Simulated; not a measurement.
# C2H4BNS: one molecule under many settings, part 2 of 2

Gaussian basis; the settings change from run to run. The steps go on from the part before.

**7. B2PLYP/STO-3G**

The input, in.yaml:

```yaml
crystal:
  periodic: [false, false, false]
  atoms:
    - {symbol: B, position_ang: [-0.231527, 1.209622, -0.640461]}
    - {symbol: C, position_ang: [1.045348, 0.334226, -0.407995]}
    - {symbol: N, position_ang: [0.887021, -0.755559, 0.242289]}
    - {symbol: C, position_ang: [-0.449724, -0.993274, 0.652955]}
    - {symbol: S, position_ang: [-1.570030, 0.358931, 0.117917]}
    - {symbol: H, position_ang: [-0.338529, 2.248552, -1.207183]}
    - {symbol: H, position_ang: [2.055032, 0.564972, -0.747307]}
    - {symbol: H, position_ang: [-0.810618, -1.935409, 0.230295]}
    - {symbol: H, position_ang: [-0.498474, -1.078460, 1.742391]}
basis:
  gaussian: {orbitals: STO-3G}
hamiltonian: {xc: {name: B2PLYP}}
```

Launch:

```console
dft run in.yaml --threads 2 --pin off --events-out ev --progress --plain --max-ram 4352MiB
```

The program printed, cut to the lines that bear on the results:

```text
Functional definition: B2PLYP
  name "B2PLYP"
  cite "Grimme, J. Chem. Phys. 124, 034108 (2006) doi:10.1063/1.2148954"
  cite "Becke, Phys. Rev. A 38, 3098 (1988) doi:10.1103/PhysRevA.38.3098"
  cite "Lee, Yang & Parr, Phys. Rev. B 37, 785 (1988) doi:10.1103/PhysRevB.37.785"
[...]
434 factors; integrals over basis functions are off by at most 5.8e-5 eV
[...]
mean field -14953.93642285 eV, -549.5470273977 hartree, gradient 3.5e-6 eV, S^2 0.000000; 0 other end points of the search recorded, 0 dependent functions left out
9 core orbitals not correlated: weight in the atoms' cores, before any rotation towards them, 1.000 or more for the frozen orbitals, at most 0.000 for the correlated occupied ones
reference -14953.93653170 eV, -549.5470313978 hartree; 13, 13 occupied and 11, 11 virtual orbitals, 434 factors
second order -8.55827314 eV of doubles, -0.00000000 eV of singles
Total energy: -14956.24726545 eV, -549.6319492967 hartree
```

Run time: 0.4 s. Hardware: 2 threads of AMD EPYC 9B45, shared host; peak memory 0.43 GiB.

**8. RPBE/x2c-TZVPPall**

Options: unrestricted orbitals, D4 dispersion.

Edit in.yaml of step 7 so:

```diff
@@ -13,3 +13,5 @@
 basis:
-  gaussian: {orbitals: STO-3G}
-hamiltonian: {xc: {name: B2PLYP}}
+  gaussian: {orbitals: x2c-TZVPPall}
+magnetization: {spin_polarized: true, initial_magnetization: 0}
+hamiltonian: {xc: {name: RPBE}, dispersion: d4}
+output: {forces: true}
```

The command is unchanged.

The program printed, cut to the lines that bear on the results:

```text
Functional definition: RPBE
  name "RPBE"
  cite "Hammer, Hansen & Nørskov, Phys. Rev. B 59, 7413 (1999) doi:10.1103/PhysRevB.59.7413"
  cite "Perdew, Burke & Ernzerhof, Phys. Rev. Lett. 77, 3865 (1996) doi:10.1103/PhysRevLett.77.3865"
[...]
1213 factors; their error is unknown
[...]
mean field -15173.97568275 eV, -557.6333210509 hartree, gradient 4.2e-5 eV, S^2 0.000000; 0 other end points of the search recorded, 0 dependent functions left out
[...]
reference -15173.97572305 eV, -557.6333225318 hartree; 22, 22 occupied and 200, 200 virtual orbitals, 1213 factors
Total energy: -15174.84986778 eV, -557.6654467584 hartree
Relativity: scalar
Atom 0 at    -0.231527     1.209622    -0.640461 Å, force     0.140291     0.190286    -0.137058 eV/Å
Atom 1 at     1.045348     0.334226    -0.407995 Å, force     0.056320     0.785457    -0.456957 eV/Å
Atom 2 at     0.887021    -0.755559     0.242289 Å, force     0.363635    -0.948944     0.462518 eV/Å
Atom 3 at    -0.449724    -0.993274     0.652955 Å, force    -0.000009    -0.208125     0.118219 eV/Å
Atom 4 at    -1.570030     0.358931     0.117917 Å, force    -0.646828     0.211893     0.013490 eV/Å
Atom 5 at    -0.338529     2.248552    -1.207183 Å, force    -0.026953     0.137029    -0.071988 eV/Å
Atom 6 at     2.055032     0.564972    -0.747307 Å, force     0.238134     0.067830    -0.087352 eV/Å
Atom 7 at    -0.810618    -1.935409     0.230295 Å, force    -0.095412    -0.208595    -0.080902 eV/Å
Atom 8 at    -0.498474    -1.078460     1.742391 Å, force    -0.029179    -0.026830     0.240028 eV/Å
Dipole moment:    -0.046383    -0.086709     0.058708 e Å
```

Wall time 2.4 s (2 threads of AMD EPYC 9B45, shared host); peak memory 0.43 GiB.

Largest force 1.117 eV/Å, dipole 0.55 D, ⟨S²⟩ 0.000.

**9. LC-wPBE/STO-3G**

This run has atoms shaken by 0.15 Å, a grid of angular degree 47.

The input, in.yaml:

```yaml
crystal:
  periodic: [false, false, false]
  atoms:
    - {symbol: B, position_ang: [-0.150683, 0.907181, -0.737766]}
    - {symbol: C, position_ang: [0.848642, 0.119899, -0.414178]}
    - {symbol: N, position_ang: [0.894163, -0.887682, -0.064695]}
    - {symbol: C, position_ang: [-0.528517, -0.874046, 0.662987]}
    - {symbol: S, position_ang: [-1.780256, 0.315316, 0.217325]}
    - {symbol: H, position_ang: [-0.099905, 2.243298, -1.354419]}
    - {symbol: H, position_ang: [2.008338, 0.522741, -0.922598]}
    - {symbol: H, position_ang: [-0.519917, -2.269491, 0.100962]}
    - {symbol: H, position_ang: [-0.453162, -1.121867, 1.895639]}
basis:
  gaussian: {orbitals: STO-3G, final_grid: {core_spheres: 20, valence_spheres: 16, degree: 47}}
hamiltonian: {xc: {name: LC-wPBE}}
output: {forces: true}
```

The command is unchanged.

The program printed, cut to the lines that bear on the results:

```text
Functional definition: LC-wPBE
  name "LC-wPBE"
  cite "Vydrov & Scuseria, J. Chem. Phys. 125, 234109 (2006) doi:10.1063/1.2409292"
  cite "Heyd & Scuseria, J. Chem. Phys. 120, 7274 (2004) doi:10.1063/1.1668634"
  cite "Ernzerhof & Perdew, J. Chem. Phys. 109, 3313 (1998) doi:10.1063/1.476928"
  cite "Perdew, Burke & Ernzerhof, Phys. Rev. Lett. 77, 3865 (1996) doi:10.1103/PhysRevLett.77.3865"
  parent pbe
[...]
434 factors; integrals over basis functions are off by at most 7.6e-5 eV
196 factors; integrals over basis functions are off by at most 4.5e-6 eV
[...]
mean field -14949.34894479 eV, -549.3784406885 hartree, gradient 6.2e-5 eV, S^2 0.000000; 0 other end points of the search recorded, 0 dependent functions left out
[...]
reference -14949.34894480 eV, -549.3784406886 hartree; 22, 22 occupied and 11, 11 virtual orbitals, 434 factors
Total energy: -14949.34894480 eV, -549.3784406886 hartree
Atom 0 at    -0.150683     0.907181    -0.737766 Å, force   -12.966684    13.642154    -2.335678 eV/Å
Atom 1 at     0.848642     0.119899    -0.414178 Å, force    15.709131    30.643196   -15.879824 eV/Å
Atom 2 at     0.894163    -0.887682    -0.064695 Å, force    -1.820734   -32.504855    16.966622 eV/Å
Atom 3 at    -0.528517    -0.874046     0.662987 Å, force    -0.236516   -12.581944     2.767971 eV/Å
Atom 4 at    -1.780256     0.315316     0.217325 Å, force     5.466168     0.724055    -2.814581 eV/Å
Atom 5 at    -0.099905     2.243298    -1.354419 Å, force    -0.305107    -5.140872     1.914038 eV/Å
Atom 6 at     2.008338     0.522741    -0.922598 Å, force    -4.022584    -1.137829     1.210391 eV/Å
Atom 7 at    -0.519917    -2.269491     0.100962 Å, force    -2.016129     5.308098     2.518502 eV/Å
Atom 8 at    -0.453162    -1.121867     1.895639 Å, force     0.192456     1.047997    -4.347442 eV/Å
Dipole moment:    -0.214227     0.034368     0.052058 e Å
```

Run time: 0.7 s. Hardware: 2 threads of AMD EPYC 9B45, shared host; peak memory 0.43 GiB.

Largest force 37.920 eV/Å, dipole 1.07 D.

**10. SPW92/def2-mTZVP**

The input, in.yaml:

```yaml
crystal:
  periodic: [false, false, false]
  atoms:
    - {symbol: B, position_ang: [-0.231527, 1.209622, -0.640461]}
    - {symbol: C, position_ang: [1.045348, 0.334226, -0.407995]}
    - {symbol: N, position_ang: [0.887021, -0.755559, 0.242289]}
    - {symbol: C, position_ang: [-0.449724, -0.993274, 0.652955]}
    - {symbol: S, position_ang: [-1.570030, 0.358931, 0.117917]}
    - {symbol: H, position_ang: [-0.338529, 2.248552, -1.207183]}
    - {symbol: H, position_ang: [2.055032, 0.564972, -0.747307]}
    - {symbol: H, position_ang: [-0.810618, -1.935409, 0.230295]}
    - {symbol: H, position_ang: [-0.498474, -1.078460, 1.742391]}
basis:
  gaussian: {orbitals: def2-mTZVP}
hamiltonian: {xc: {name: SPW92}}
output: {forces: true}
```

Same command.

The program printed, cut to the lines that bear on the results:

```text
Functional definition: SPW92
  name "SPW92"
  cite "Dirac, Proc. Camb. Phil. Soc. 26, 376 (1930) doi:10.1017/S0305004100016108"
  cite "Slater, Phys. Rev. 81, 385 (1951) doi:10.1103/PhysRev.81.385"
  cite "Perdew & Wang, Phys. Rev. B 45, 13244 (1992) doi:10.1103/PhysRevB.45.13244"
[...]
1082 factors; their error is unknown
[...]
mean field -15065.75604364 eV, -553.6563226675 hartree, gradient 1.5e-5 eV, S^2 0.000000; 0 other end points of the search recorded, 0 dependent functions left out
[...]
reference -15065.75608029 eV, -553.6563240142 hartree; 22, 22 occupied and 88, 88 virtual orbitals, 1082 factors
Total energy: -15065.75608029 eV, -553.6563240142 hartree
Atom 0 at    -0.231527     1.209622    -0.640461 Å, force     0.282453    -0.292744     0.107328 eV/Å
Atom 1 at     1.045348     0.334226    -0.407995 Å, force    -0.491581     0.373188    -0.110191 eV/Å
Atom 2 at     0.887021    -0.755559     0.242289 Å, force    -0.368879    -0.435588     0.322810 eV/Å
Atom 3 at    -0.449724    -0.993274     0.652955 Å, force     0.659102     0.217049    -0.258802 eV/Å
Atom 4 at    -1.570030     0.358931     0.117917 Å, force    -0.246527     0.236944    -0.083338 eV/Å
Atom 5 at    -0.338529     2.248552    -1.207183 Å, force    -0.046609     0.165580    -0.084118 eV/Å
Atom 6 at     2.055032     0.564972    -0.747307 Å, force     0.321938     0.087356    -0.115727 eV/Å
Atom 7 at    -0.810618    -1.935409     0.230295 Å, force    -0.100743    -0.301578    -0.110853 eV/Å
Atom 8 at    -0.498474    -1.078460     1.742391 Å, force    -0.009154    -0.050208     0.332891 eV/Å
Dipole moment:    -0.068033    -0.086285     0.062935 e Å
```

Wall time 0.5 s (2 threads of AMD EPYC 9B45, shared host); peak memory 0.43 GiB.

Largest force 0.741 eV/Å, dipole 0.61 D.

**11. All runs side by side**

```csv
level,charge,multiplicity,geometry,functions,energy (eV),time
wPBEh/def2-SVP,0,1,relaxed,94,-15126.294,0.9 s
B97/ANO-RCC-VTZP,0,3,scaled,210,-15166.272,54 s
wB97X/cc-pVTZ,0,1,"shaken, point charge",210,-15139.958,8 s
PBEsol/pcseg-2,0,1,shaken,210,-15069.913,6 s
HSE06/6-31++G**,1,2,shaken,123,-15115.820,3.6 s
B2PLYP/STO-3G,0,1,relaxed,33,-14956.247,0.4 s
RPBE/x2c-TZVPPall,0,1,relaxed,222,-15174.850,2.4 s
LC-wPBE/STO-3G,0,1,shaken,33,-14949.349,0.7 s
SPW92/def2-mTZVP,0,1,relaxed,110,-15065.756,0.5 s
```

**12. What came out**

What follows sums up all 2 parts.

```
                                         quantity                   value
                                             runs                       9
                                         quickest    B2PLYP/STO-3G, 0.4 s
                                          slowest  B97/ANO-RCC-VTZP, 54 s
spread of total energies, same state and geometry                218.6 eV
                  dipole, same state and geometry          0.47 to 0.61 D
```

Run time spans a factor of 135, from B2PLYP/STO-3G to B97/ANO-RCC-VTZP. The jobs differ in tasks and options as well as level. Total energies at one charge and spin differ by 219 eV between levels, so only differences within one level mean anything. Some of these runs are scalar-relativistic and others not, which shifts the totals of all-electron atoms past neon by eV; core potentials, where a basis has them, take the core out of the total altogether. At the PBE0-D4/def2-TZVP geometry and in the same state, runs without warnings or point charges leave forces up to 1.12 eV/Å (RPBE/x2c-TZVPPall), against 37.9 eV/Å where the atoms were moved. At that geometry and state the dipole changes by 31 % between the lowest and highest value.
